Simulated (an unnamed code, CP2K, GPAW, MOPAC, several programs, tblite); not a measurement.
# SO2: cheap methods against density-functional theory, part 3 of 3

Aim: run SO2 through methods of unlike cost and see what each gets, and at what price.

Several programs; a static lattice, no spin polarisation.

## Step 10: The ladder

Run the same way but not shown above: GFN2-xTB (tblite), PBE/DZVP, coarse PBE, GLLB-SC.

Gap and time are those of the single point on the reference cell; the volume comes from each method's relaxation, or else from its energy curve; the modulus is at fixed shape. Times are rough (shared host). GLLB-SC's gap includes its derivative discontinuity.

```
           method                 kind  gap (eV)  volume (Å³/atom)  B₀ (GPa)  atoms computed  CPU time
              PM6       semi-empirical      8.54                 –         –              96         –
              PM7       semi-empirical      8.98             17.08        96              96         –
             DFTB        tight binding      2.34                 –         –               6         –
GFN1-xTB (tblite)        tight binding      2.85             16.68       107              96         –
GFN2-xTB (tblite)        tight binding      2.80             16.20        97              96         –
         PBE/DZVP          small basis      2.59             18.11        87               6         –
          PBE/SZV          small basis      1.45                 –         –               6         –
       coarse PBE  low cutoff and mesh      2.46                 –         –               6     1.3 s
          GLLB-SC      model potential      4.22                 –         –               6         –
              PBE          plane waves      2.54                 –         –               6     9.8 s
           r2SCAN          plane waves      2.81                 –         –               6      27 s
```

## Step 11: Results

The summary covers parts 1 to 3.

| quantity | value |
| --- | --- |
| r2SCAN | gap 2.81 eV |
| gap: nearest and farthest of the other methods | GFN2-xTB (tblite) (-0.01 eV), PM7 (+6.17 eV) |

What this shows: Among the 9 methods compared for the gap (full PBE left aside), GFN2-xTB (tblite) is nearest to r2SCAN and PM7 farthest. A minimal basis or a coarse cutoff and mesh shifts results by its own error, so closeness to r2SCAN can be chance. Cluster runs see only the k-points that fold onto the zone centre, so their gaps can miss the band edges. GLLB-SC is compared with its derivative discontinuity added. No r2SCAN modulus is at hand, so moduli aren't ranked. r2SCAN is a yardstick, not the truth: it usually gives gaps below the measured ones.

Hardware for the timed runs behind this: 1 to 2 threads of Arm Neoverse V2. The machines were shared, and one program was a development build of the unnamed code.
